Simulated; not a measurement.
# InSe: guest atoms put in, part 3 of 4

This session takes InSe and sets out to relax the crystal and test it as a host for Na.

DFT PBE+D3(BJ), scalar-relativistic, plane waves, PAW.

### Step 4. Changing settings: symmetry.detect false

The COD entry's cell or inner coordinates are ideal or old and differ from later refinements, so a difference from it is no clean test against experiment.

Input file input.yaml:

```yaml
crystal:
  lattice:
    - [2.0201669989, 1.1663439606, 8.3022347573]
    - [-2.0201669989, 1.1663439606, 8.3022347573]
    - [0.0, -2.3326879213, 8.3022347573]
  atoms:
    - { symbol: In, position: [-0.0003749258, -0.0003749258, -0.0003749258] }
    - { symbol: In, position: [0.1117487997, 0.1117487997, 0.1117487997] }
    - { symbol: Se, position: [0.6148469497, 0.6148469497, 0.6148469497] }
    - { symbol: Se, position: [0.8297791763, 0.8297791763, 0.8297791763] }
  symmetry: { detect: false }
basis:
  ecutwfc: 420
kpoints:
  mp_grid: { grid: [12, 12, 12] }
hamiltonian:
  xc: pbe
  dispersion: d3bj
scf:
  occupations: { method: gaussian, width: 0.02 }
output:
  forces: true
  eigenvalues: true
  stress: true
```

Command:

```console
$ dft run input.yaml --threads 2 --pin off --max-ram 5120MiB --backend cpu --events-out ev --progress --plain --runs-dir out
```

Output, shortened:

```text
Warning: RAYON_NUM_THREADS=2 ignored (pool sized by the plan → 2); use --threads N
[...]
Pseudopotentials: kind: paw
Pseudopotential: In, paw, valence charge 13, recommended cutoff 420 eV (normal), In.paw
Pseudopotential: Se, paw, valence charge 16, recommended cutoff 420 eV (normal), Se.paw
Functional definition: PBE
[...]
Crystal: 4 atoms, lattice volume = 117.371 Å³
[...]
--- Forces (eV/Å), atoms counted from 1 ---
  atom   1  In     0.00000003     0.00000002     0.00011959
  atom   2  In     0.00000000     0.00000002    -0.00087536
  atom   3  Se    -0.00000003     0.00000001    -0.00850731
  atom   4  Se     0.00000002     0.00000002     0.00927700
[...]
--- Stress (GPa, compression-positive) ---
       -0.051295       0.000000      -0.000000
        0.000000      -0.051295      -0.000000
       -0.000000      -0.000000       0.025026
  P = ⅓ Tr σ = -0.0259 GPa (-0.259 kbar)
--- Band table (eV; the first three rows and the last of 868) ---
[...]
```

It took 4.2 min on 2 threads of Arm Neoverse N1, shared host; peak memory 2.3 GiB.

| run | ending | energy change | pressure (GPa) | gap (eV) | force (eV/Å) | cycles | time |
| --- | --- | --- | --- | --- | --- | --- | --- |
| step 3 | converged | 0 | 0.0 | 0.29 | 0.01 | - | 6.7 min |
| variant | converged | 0.0 meV/atom | 0.0 | 0.29 | 0.01 | 7 | 4.2 min |

With the changed use of symmetry the energy agrees within 0.5 meV/atom.

### Step 5. Case: 1 Na put on empty site 1 in one host cell

The empty site lies 2.62 Å from the nearest host atom; the cell of 1 host cell is widened for the start only if the site is tight.

The cell holds 2 In, 2 Se, 1 Na: a = 9.297 Å, b = 9.297 Å, c = 9.297 Å, α = 25.10°, β = 25.10°, γ = 25.10°.

### Step 6. Probe: one point at the start

Input file input.yaml:

```yaml
crystal:
  lattice:
    - [2.0201669989, 1.1663439606, 8.9996722164]
    - [-2.0201669989, 1.1663439606, 8.9996722164]
    - [0.0, -2.3326879213, 8.9996722164]
  atoms:
    - { symbol: In, position: [0.9996541294, 0.9996541294, 0.9996541294] }
    - { symbol: In, position: [0.1030887289, 0.1030887289, 0.1030887289] }
    - { symbol: Se, position: [0.6188627639, 0.6188627639, 0.6188627639] }
    - { symbol: Se, position: [0.81713863, 0.81713863, 0.81713863] }
    - { symbol: Na, position: [0.2305712704, 0.2305712704, 0.2305712704] }
basis:
  ecutwfc: 420
kpoints:
  mp_grid: { grid: [6, 6, 6] }
hamiltonian:
  xc: pbe
  dispersion: d3bj
scf:
  occupations: { method: gaussian, width: 0.1 }
output:
  forces: true
  stress: true
  eigenvalues: true
```

Command:

```console
$ dft run input.yaml --threads 2 --pin off --max-ram 5120MiB --backend cpu --events-out ev --progress --plain --runs-dir out
```

Output, shortened:

```text
[...]
SCF converged after 8 iterations
Free energy (F): -23623.989429 eV
[...]
E sigma→0 (E₀):  -23623.981816 eV
Entropy (-TS):   -0.015226 eV (-3.045 meV/atom)
Fermi energy:    9.192232 eV
[...]
--- Forces (eV/Å), atoms counted from 1 ---
  atom   1  In     0.00000000    -0.00000000     0.74579224
  atom   2  In     0.00000000     0.00000000    -0.48762505
  atom   3  Se     0.00000000     0.00000000    -0.29599736
  atom   4  Se     0.00000000    -0.00000000     0.82319102
  atom   5  Na     0.00000000     0.00000000    -0.78545161
[...]
--- Stress (GPa, compression-positive) ---
        5.971081       0.000000      -0.000000
        0.000000       5.971081       0.000000
        0.000000       0.000000       5.356768
  P = ⅓ Tr σ = 5.7663 GPa (57.663 kbar)
--- Band table (eV; the first three rows and the last of 32) ---
[...]
```

Run time: 13 s. Hardware: 2 threads of Arm Neoverse N1, shared host; peak memory 0.43 GiB.

The probe gives pressure 5.8 GPa, largest force 0.82 eV/Å, gap on this mesh none (metal). With stress or forces this large, a rough relaxation on a coarse mesh goes ahead of the careful one.

### Step 7. Rough relaxation on the coarse mesh

input.yaml, as its differences from that of step 6:

```diff
@@ -24 +24,6 @@
   eigenvalues: true
+relax:
+  adjacent_minimum: "off"
+  f_tol: 0.0325
+  max_steps: 70
+  cell: { stress_tol: 0.24 }
```

Command:

```console
$ dft run input.yaml --threads 2 --pin off --max-ram 5120MiB --backend cpu --events-out ev --progress --plain --runs-dir out
```

Output, shortened:

```text
Warning: RAYON_NUM_THREADS=2 ignored (pool sized by the plan → 2); use --threads N
[...]
[... 3 set-up lines as earlier in the session ...]
Pseudopotential: Na, paw, valence charge 9, recommended cutoff 420 eV (normal), Na.paw
[... 1 set-up line as earlier in the session ...]
[...]
Crystal: 5 atoms, lattice volume = 127.231 Å³
[...]
relax step   4: F+E_penalty+E_count = -23624.40384046 eV  Δ(F+E_penalty+E_count) = -6.260e-2 eV  max|allowed force component| = 1.366e-1 eV/Å  Δτ_max = 0.0795 Å  P = -0.115 GPa  Ω = 144.355 Å³  energy of the carried Pulay correction = -2.872e-3 eV  (12 SCF iters, accepted)
[...]
SCF iter   2: F=—  HF=-23624.415887 eV  |F-HF|=—  |Δ(HF+E_count)|=   9.74e-4  Δρ=1.23e-3  dr2=4.07e-3  ethr=1.24e-5  ⟨swp⟩=2.0  Hψ=2195  notcnv=0
```

### Step 8. More of the same log: 1 Na put on empty site 1 of 1 host cells, relaxed

Output, continued:

```text
SCF iter   3: F=—  HF=-23624.414836 eV  |F-HF|=—  |Δ(HF+E_count)|=   1.05e-3  Δρ=3.64e-4  dr2=1.13e-3  ethr=6.08e-6  ⟨swp⟩=2.0  Hψ=1942  notcnv=0
SCF iter   4: F=—  HF=-23624.414694 eV  |F-HF|=—  |Δ(HF+E_count)|=   1.43e-4  Δρ=1.88e-4  dr2=3.88e-4  ethr=1.68e-6  ⟨swp⟩=1.4  Hψ=1401  notcnv=0
SCF iter   5: F=—  HF=-23624.414632 eV  |F-HF|=—  |Δ(HF+E_count)|=   6.18e-5  Δρ=1.07e-4  dr2=6.34e-5  ethr=5.80e-7  ⟨swp⟩=2.8  Hψ=2363  notcnv=0
SCF iter   6: F=—  HF=-23624.414617 eV  |F-HF|=—  |Δ(HF+E_count)|=   1.48e-5  Δρ=3.95e-5  dr2=8.03e-6  ethr=9.46e-8  ⟨swp⟩=3.0  Hψ=2383  notcnv=0
SCF iter   7: F=—  HF=-23624.414616 eV  |F-HF|=—  |Δ(HF+E_count)|=   1.01e-6  Δρ=1.97e-5  dr2=1.59e-6  ethr=1.20e-8  ⟨swp⟩=1.9  Hψ=1383  notcnv=0
SCF iter   8: F=-23624.414616 eV  HF=-23624.414616 eV  |F-HF|=1.60e-7  |Δ(HF+E_count)|=   3.66e-7  Δρ=1.12e-5  dr2=2.15e-7  ethr=7.46e-10  ⟨swp⟩=7.1  Hψ=6091  notcnv=0
SCF 5 converged in 8 iterations: F = -23624.414616 eV  dr2 = 2.15e-7
relax step   5: F+E_penalty+E_count = -23624.41461571 eV  Δ(F+E_penalty+E_count) = -1.078e-2 eV  max|allowed force component| = 7.263e-2 eV/Å  Δτ_max = 0.0275 Å  P = -0.066 GPa  Ω = 143.904 Å³  energy of the carried Pulay correction = -2.801e-3 eV  (8 SCF iters, dr2 threshold 5.00e-7 eV, accepted)
Crystal: 5 atoms, lattice volume = 142.311 Å³
Basis set: ecut = 420 eV, 2763 PW (Γ), FFT grids on a1−a3, a2−a3, a3, exchange–correlation on 60×60×128 points (8 copies of the dense FFT grid, shifted against one another)
iter 1 solved again at ethr=1.45e-5 eV; its pass at ethr=3.10e-3 eV (dr2=9.74e-3 eV) is discarded
SCF iter   1: F=—  HF=-23624.419392 eV  |F-HF|=—  |Δ(HF+E_count)|=         —  Δρ=1.76e-3  dr2=9.69e-3  ethr=1.45e-5  ⟨swp⟩=1.4  Hψ=6858  notcnv=0
preconditioner: auto → LDOS  [metal: Δε(μ)=0.019 eV  Ē_g=13.609 eV  σ=0.100 eV  W_gap=0.11  n_scr=36 (ndim 8)  ℏωp=19.4 eV  f_vac=0.075  D(μ)=3.67/eV (n_scr^D=30)  β→1.0]
SCF iter   2: F=—  HF=-23624.417884 eV  |F-HF|=—  |Δ(HF+E_count)|=   1.51e-3  Δρ=9.52e-4  dr2=2.31e-3  ethr=1.45e-5  ⟨swp⟩=2.0  Hψ=2040  notcnv=0
SCF iter   3: F=—  HF=-23624.417433 eV  |F-HF|=—  |Δ(HF+E_count)|=   4.51e-4  Δρ=4.48e-4  dr2=1.38e-3  ethr=3.44e-6  ⟨swp⟩=2.0  Hψ=2348  notcnv=0
SCF iter   4: F=—  HF=-23624.417243 eV  |F-HF|=—  |Δ(HF+E_count)|=   1.90e-4  Δρ=2.10e-4  dr2=4.76e-4  ethr=2.06e-6  ⟨swp⟩=2.3  Hψ=1903  notcnv=0
SCF iter   5: F=—  HF=-23624.417159 eV  |F-HF|=—  |Δ(HF+E_count)|=   8.34e-5  Δρ=1.00e-4  dr2=6.28e-5  ethr=7.10e-7  ⟨swp⟩=1.9  Hψ=1387  notcnv=0
SCF iter   6: F=—  HF=-23624.417123 eV  |F-HF|=—  |Δ(HF+E_count)|=   3.64e-5  Δρ=4.25e-5  dr2=1.41e-5  ethr=9.37e-8  ⟨swp⟩=2.1  Hψ=2352  notcnv=0
SCF iter   7: F=—  HF=-23624.417121 eV  |F-HF|=—  |Δ(HF+E_count)|=   2.02e-6  Δρ=2.66e-5  dr2=3.40e-6  ethr=2.11e-8  ⟨swp⟩=2.4  Hψ=2355  notcnv=0
SCF iter   8: F=—  HF=-23624.417120 eV  |F-HF|=—  |Δ(HF+E_count)|=   7.51e-7  Δρ=1.28e-5  dr2=6.19e-7  ethr=5.07e-9  ⟨swp⟩=2.6  Hψ=2373  notcnv=0
SCF iter   9: F=-23624.417120 eV  HF=-23624.417120 eV  |F-HF|=1.07e-8  |Δ(HF+E_count)|=   1.03e-7  Δρ=2.94e-6  dr2=2.26e-8  ethr=4.92e-10  ⟨swp⟩=6.5  Hψ=5535  notcnv=0
SCF 6 converged in 9 iterations: F = -23624.417120 eV  dr2 = 2.26e-8
relax step   6: F+E_penalty+E_count = -23624.41712011 eV  Δ(F+E_penalty+E_count) = -2.504e-3 eV  max|allowed force component| = 2.571e-2 eV/Å  Δτ_max = 0.0204 Å  P = +0.058 GPa  Ω = 142.311 Å³  energy of the carried Pulay correction = -2.548e-3 eV  (9 SCF iters, dr2 threshold 3.30e-7 eV, accepted)
Basis set: ecut = 420 eV, 2763 PW (Γ), FFT grids on a1−a3, a2−a3, a3, exchange–correlation on 60×60×144 points (8 copies of the dense FFT grid, shifted against one another)
[... 1 set-up line as earlier in the session ...]
iter 1 solved again at ethr=3.27e-7 eV; its pass at ethr=3.10e-3 eV (dr2=2.19e-4 eV) is discarded
SCF iter   1: F=—  HF=-23624.398593 eV  |F-HF|=—  |Δ(HF+E_count)|=         —  Δρ=8.43e-4  dr2=4.06e-5  ethr=3.27e-7  ⟨swp⟩=2.4  Hψ=7851  notcnv=0
preconditioner: auto → LDOS  [metal: Δε(μ)=0.023 eV  Ē_g=13.609 eV  σ=0.100 eV  W_gap=0.13  n_scr=36 (ndim 8)  ℏωp=19.4 eV  f_vac=0.076  D(μ)=3.69/eV (n_scr^D=30)  β→1.0]
SCF iter   2: F=—  HF=-23624.419198 eV  |F-HF|=—  |Δ(HF+E_count)|=   2.06e-2  Δρ=6.72e-5  dr2=1.07e-5  ethr=6.06e-8  ⟨swp⟩=2.1  Hψ=2402  notcnv=0
SCF iter   3: F=—  HF=-23624.419191 eV  |F-HF|=—  |Δ(HF+E_count)|=   7.13e-6  Δρ=3.20e-5  dr2=1.86e-6  ethr=1.60e-8  ⟨swp⟩=2.0  Hψ=2039  notcnv=0
SCF iter   4: F=—  HF=-23624.419202 eV  |F-HF|=—  |Δ(HF+E_count)|=   1.15e-5  Δρ=1.77e-5  dr2=6.17e-7  ethr=2.77e-9  ⟨swp⟩=2.0  Hψ=2040  notcnv=0
SCF iter   5: F=—  HF=-23624.419202 eV  |F-HF|=—  |Δ(HF+E_count)|=   1.38e-7  Δρ=2.76e-6  dr2=1.67e-8  ethr=9.21e-10  ⟨swp⟩=2.0  Hψ=2012  notcnv=0
SCF iter   6: F=—  HF=-23624.419202 eV  |F-HF|=—  |Δ(HF+E_count)|=   1.66e-8  Δρ=1.70e-6  dr2=5.95e-9  ethr=2.49e-11  ⟨swp⟩=2.0  Hψ=2399  notcnv=0
SCF iter   7: F=-23624.419202 eV  HF=-23624.419202 eV  |F-HF|=6.33e-10  |Δ(HF+E_count)|=   1.56e-9  Δρ=4.04e-7  dr2=9.94e-10  ethr=1.72e-12  ⟨swp⟩=3.0  Hψ=5520  notcnv=0
SCF 7 converged in 7 iterations: F = -23624.419202 eV  dr2 = 9.94e-10
relax step   7: F+E_penalty+E_count = -23624.41920233 eV  Δ(F+E_penalty+E_count) = -2.082e-3 eV  max|allowed force component| = 2.632e-2 eV/Å  Δτ_max = 0.0000 Å  P = +0.056 GPa  Ω = 142.311 Å³  stress off target by 1.01e-1 GPa  SCF on the basis re-selected at this cell (its energy is not comparable with the rows above)  (7 SCF iters)
basis re-selected at this cell: Δ(F+E_penalty+E_count) = -2.082e-3 eV, ΔP = -0.002 GPa vs the last step (what re-selecting the basis moved, of the pressure what is left beyond the Pulay correction that the steps carried, after the strain that the cell walked since its last selection, with what the two solves' SCF thresholds leave and, on support functions, any second-order correction that the steps lacked; it is no measure of the basis error at this ecutwfc). The dense FFT grid was sized anew with the basis: this SCF ran on 30×30×72 points, the steps before it on 30×30×64, so part of this shift can come from that change (see relax.cell in the input reference). This SCF's stress stands 1.01e-1 GPa from its target on what of the cell is left free (relax.cell.stress_tol is 2.40e-1 GPa) and its largest allowed force component is 2.63e-2 eV/Å (relax.f_tol is 3.25e-2 eV/Å): within both
SCF converged after 7 iterations
Free energy (F): -23624.419202 eV
Harris-Foulkes:  -23624.419202 eV  (|F-HF|=6.33e-10)
Internal energy: -23624.400811 eV  (E = F + TS)
E sigma→0 (E₀):  -23624.410007 eV
Entropy (-TS):   -0.018391 eV (-3.678 meV/atom)
Fermi energy:    7.285351 eV
--- Per-component energies (eV) ---
  E_band       = -1133.295487
  E_kinetic    = 841.693872
  E_local      = -9391.778742  (includes V_loc(G=0)·N_el)
  E_nonlocal   = -343.611759
  E_hartree    = 4203.696197
  E_xc         = -679.539487
  E_vxc        = -446.485381  (∫ρ·V_xc dr)
  E_paw        = -12390.560051  (= ΣΔE_a)
  E_vpaw       = -200.504595  (= ΣTr[D̂ρ^β])
  E_aug_tail   = -0.001148  (compensation charges beyond the density's cutoff)
  E_ewald      = -5862.902895
  E_disp       = -1.396799  (pairwise vdW)
  E_smearing   = -0.018391  (= −TS)
  E_closure    = -0.000000  (closes the sum)
  Σ components = -23624.419202   (vs F -23624.419202, Δ=0.00e0)
--- Forces (eV/Å), atoms counted from 1 ---
  atom   1  In    -0.00000000     0.00000000    -0.02631523
  atom   2  In     0.00000000    -0.00000000     0.01885917
  atom   3  Se     0.00000000    -0.00000000     0.00830410
  atom   4  Se     0.00000000     0.00000000    -0.01889287
  atom   5  Na    -0.00000000    -0.00000000     0.01804742
  max |Σ_I F_I| component: 2.60e-6 eV/Å
--- Stress (GPa, compression-positive) ---
        0.100586       0.000000      -0.000000
        0.000000       0.100586       0.000000
       -0.000000       0.000000      -0.033025
  P = ⅓ Tr σ = 0.0560 GPa (0.560 kbar)
--- Band table (eV; the first three rows and the last of 32) ---
  k-point 0: bands = ["-45.3057", "-40.7583", "-40.7583", "-40.7568", "-40.7530", "-40.7530", "-40.7137", "-40.7137", "-40.7126", "-40.7101", "-40.7101", "-17.2368", "-17.2200", "-17.2200", "-7.8535", "-7.7812", "-7.7812", "-7.7440", "-7.7440", "-7.7248", "-7.7248", "-7.6335", "-7.6335", "-7.5924", "-6.5883", "-6.4046", "0.4615", "2.2748", "4.3430", "5.2256", "5.2256", "5.3440", "5.3440", "7.2266", "7.9964", "10.4061", "10.8734", "10.8734", "11.7380", "11.7380", "12.1938"]
  k-point 1: bands = ["-45.3057", "-40.7583", "-40.7583", "-40.7568", "-40.7530", "-40.7529", "-40.7137", "-40.7137", "-40.7125", "-40.7101", "-40.7101", "-17.2359", "-17.2233", "-17.2208", "-7.8609", "-7.8286", "-7.7901", "-7.7729", "-7.7349", "-7.7342", "-7.7155", "-7.6591", "-7.6351", "-7.5737", "-6.3740", "-6.2078", "0.6509", "2.1700", "3.8335", "4.4288", "4.8900", "4.9824", "5.1028", "7.5505", "8.8900", "9.7077", "10.4561", "10.9446", "11.4604", "12.0467", "12.1369"]
  k-point 2: bands = ["-45.3055", "-40.7583", "-40.7583", "-40.7567", "-40.7530", "-40.7528", "-40.7137", "-40.7137", "-40.7125", "-40.7101", "-40.7100", "-17.2343", "-17.2298", "-17.2222", "-7.9468", "-7.8793", "-7.8270", "-7.7666", "-7.7436", "-7.7132", "-7.6904", "-7.6779", "-7.6372", "-7.5482", "-5.9306", "-5.8081", "0.8677", "1.6397", "2.8953", "3.9086", "4.5695", "4.6861", "4.9099", "7.2696", "7.7591", "9.5575", "9.8810", "10.8155", "11.7126", "12.0433", "12.3106"]
  k-point 31: bands = ["-45.3057", "-40.7583", "-40.7583", "-40.7568", "-40.7530", "-40.7530", "-40.7137", "-40.7137", "-40.7126", "-40.7101", "-40.7101", "-17.2368", "-17.2200", "-17.2200", "-7.8536", "-7.7812", "-7.7812", "-7.7440", "-7.7440", "-7.7248", "-7.7248", "-7.6335", "-7.6335", "-7.5924", "-6.5635", "-6.4321", "0.6703", "1.7492", "5.2072", "5.2072", "5.3642", "5.3642", "5.4954", "5.9555", "8.3112", "10.6096", "10.8384", "10.8384", "11.7847", "11.7847", "12.4196"]
--- Relaxed structure (6 steps of the walk, 5 accepted, 1 SCFs on fresh bases) ---
  F+E_penalty+E_count = -23624.41920233 eV   max|allowed force component| = 2.632e-2 eV/Å   (the final SCF, on the basis selected at the relaxed cell)
  cell:  # Å, volume = 142.3106 Å³
    - [2.0466723822790387, 1.1816468508336129, 9.807309900160883]
    - [-2.0466723822790387, 1.1816468508336129, 9.807309900160883]
    - [-2.206922570978328e-34, -2.363293701721713, 9.807309900154316]
  atoms:
    - { symbol: In, position: [1.0011638009162325, 1.0011638009162325, 1.0011638009162322] }
    - { symbol: In, position: [0.10573155522465852, 0.10573155522465852, 0.10573155522465852] }
    - { symbol: Se, position: [0.617373175694303, 0.617373175694303, 0.6173731756943028] }
    - { symbol: Se, position: [0.8233863410346342, 0.8233863410346342, 0.8233863410346342] }
    - { symbol: Na, position: [0.22166064973017138, 0.22166064973017138, 0.22166064973017138] }
```

Run time: 2.1 min. Hardware: 2 threads of Arm Neoverse N1, shared host; peak memory 0.48 GiB.

Relaxation path:

| step | energy from step 1 (eV/cell) | largest force component (eV/Å) | pressure (GPa) | volume (Å³) |
| --- | --- | --- | --- | --- |
| 1 | 0.0000 | 0.8232 | 5.77 | 127.23 |
| 2 | -0.3518 | 0.8036 | -0.10 | 142.24 |
| 3x | -0.2921 | 0.7070 | -0.75 | 150.46 |
| 4 | -0.4144 | 0.1366 | -0.12 | 144.36 |
| 5 | -0.4252 | 0.0726 | -0.07 | 143.90 |
| 6 | -0.4277 | 0.0257 | 0.06 | 142.31 |
| 7 | -0.4298 | 0.0263 | 0.06 | 142.31 |

Step 1 is the start. Step 7 repeats the geometry before on a plane-wave basis chosen anew for that cell, so the energy can jump there without any move; the table keeps such jumps. 1 step was tried and not accepted (marked x).

| input's cell | before | after | change |
| --- | --- | --- | --- |
| a (Å) | 9.297 | 10.088 | +8.5 % |
| b (Å) | 9.297 | 10.088 | +8.5 % |
| c (Å) | 9.297 | 10.088 | +8.5 % |
| α (°) | 25.10 | 23.41 | -1.69° |
| β (°) | 25.10 | 23.41 | -1.69° |
| γ (°) | 25.10 | 23.41 | -1.69° |
| volume (Å³/atom) | 25.45 | 28.46 | +11.9 % |

The atom that moved most is Na5, by 0.26 Å, apart from the change of the cell.

(Continued in part 4 of 4.)
